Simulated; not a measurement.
Crystal: H3ClO.

```
Cl O H
1.0
     2.39093    1.38041    3.48319
    -2.39093    1.38041    3.48319
     0.00000   -2.76081    3.48319
Cl O H
1 1 3
Direct
  0.01532 0.01532 0.01532
  0.44679 0.44679 0.44679
  0.29677 0.29677 0.64837
  0.29677 0.64837 0.29677
  0.64837 0.29677 0.29677
```

The cell comes from a database or a generator and needn't be the stable form of this composition.

```yaml
Program: an electronic-structure code
Task: single point
Functional: PBE
Potentials_or_basis: built-in PAW
Cutoff: "420 eV (not typed: the program's choice for these potentials)"
k_mesh: 7 × 7 × 7
Occupations: fermi-dirac, width 0.05 eV
Spin: no spin polarisation
```

On this cell: pressure 0.1 GPa; largest force 0.056 eV/Å; band gap on the k mesh 5.49 eV, direct.

The same run follows on a disturbed copy (atoms moved at random, drawn with an rms of 0.05 Å):

```
Cl O H
1.0
     2.39093    1.38041    3.48319
    -2.39093    1.38041    3.48319
     0.00000   -2.76081    3.48319
Cl O H
1 1 3
Direct
  0.01561 0.02343 0.00882
  0.45367 0.43109 0.45259
  0.30746 0.29645 0.63986
  0.30389 0.65023 0.29778
  0.65018 0.30077 0.30465
```

Q: What does the disturbed cell give?

A: The energy moves by +35.0 meV/atom; pressure 2.8 GPa; largest force 3.729 eV/Å; band gap on the k mesh 5.43 eV, direct.

Forces in eV/Å, atoms in the order of the input:
```
Cl   0.406 -0.300  0.017
O   -2.765  2.065  1.413
H    0.084 -2.161 -0.867
H    0.655 -0.426  0.137
H    1.619  0.822 -0.700
```

Stress tensor (GPa, compression positive):
```
 0.91  3.94 -2.50
 3.94  6.32  2.05
-2.50  2.05  1.13
```

Caveats: odd divisions of the mesh miss points on the zone boundary, where band edges often lie, so the gap on the mesh can be too wide.

A k mesh can miss the band edges.

Of two timed runs behind this (PBE single point; inputs of 5 atoms), the shorter took 2.4 s of wall time and the longer 11 s, on 2 threads of Arm Neoverse V1. Launch command: `dft run input.yaml --threads 2 --pin off --max-ram 5120MiB --backend cpu --events-out ev --progress --plain --runs-dir out`. The hosts were shared, and the program was a development build.
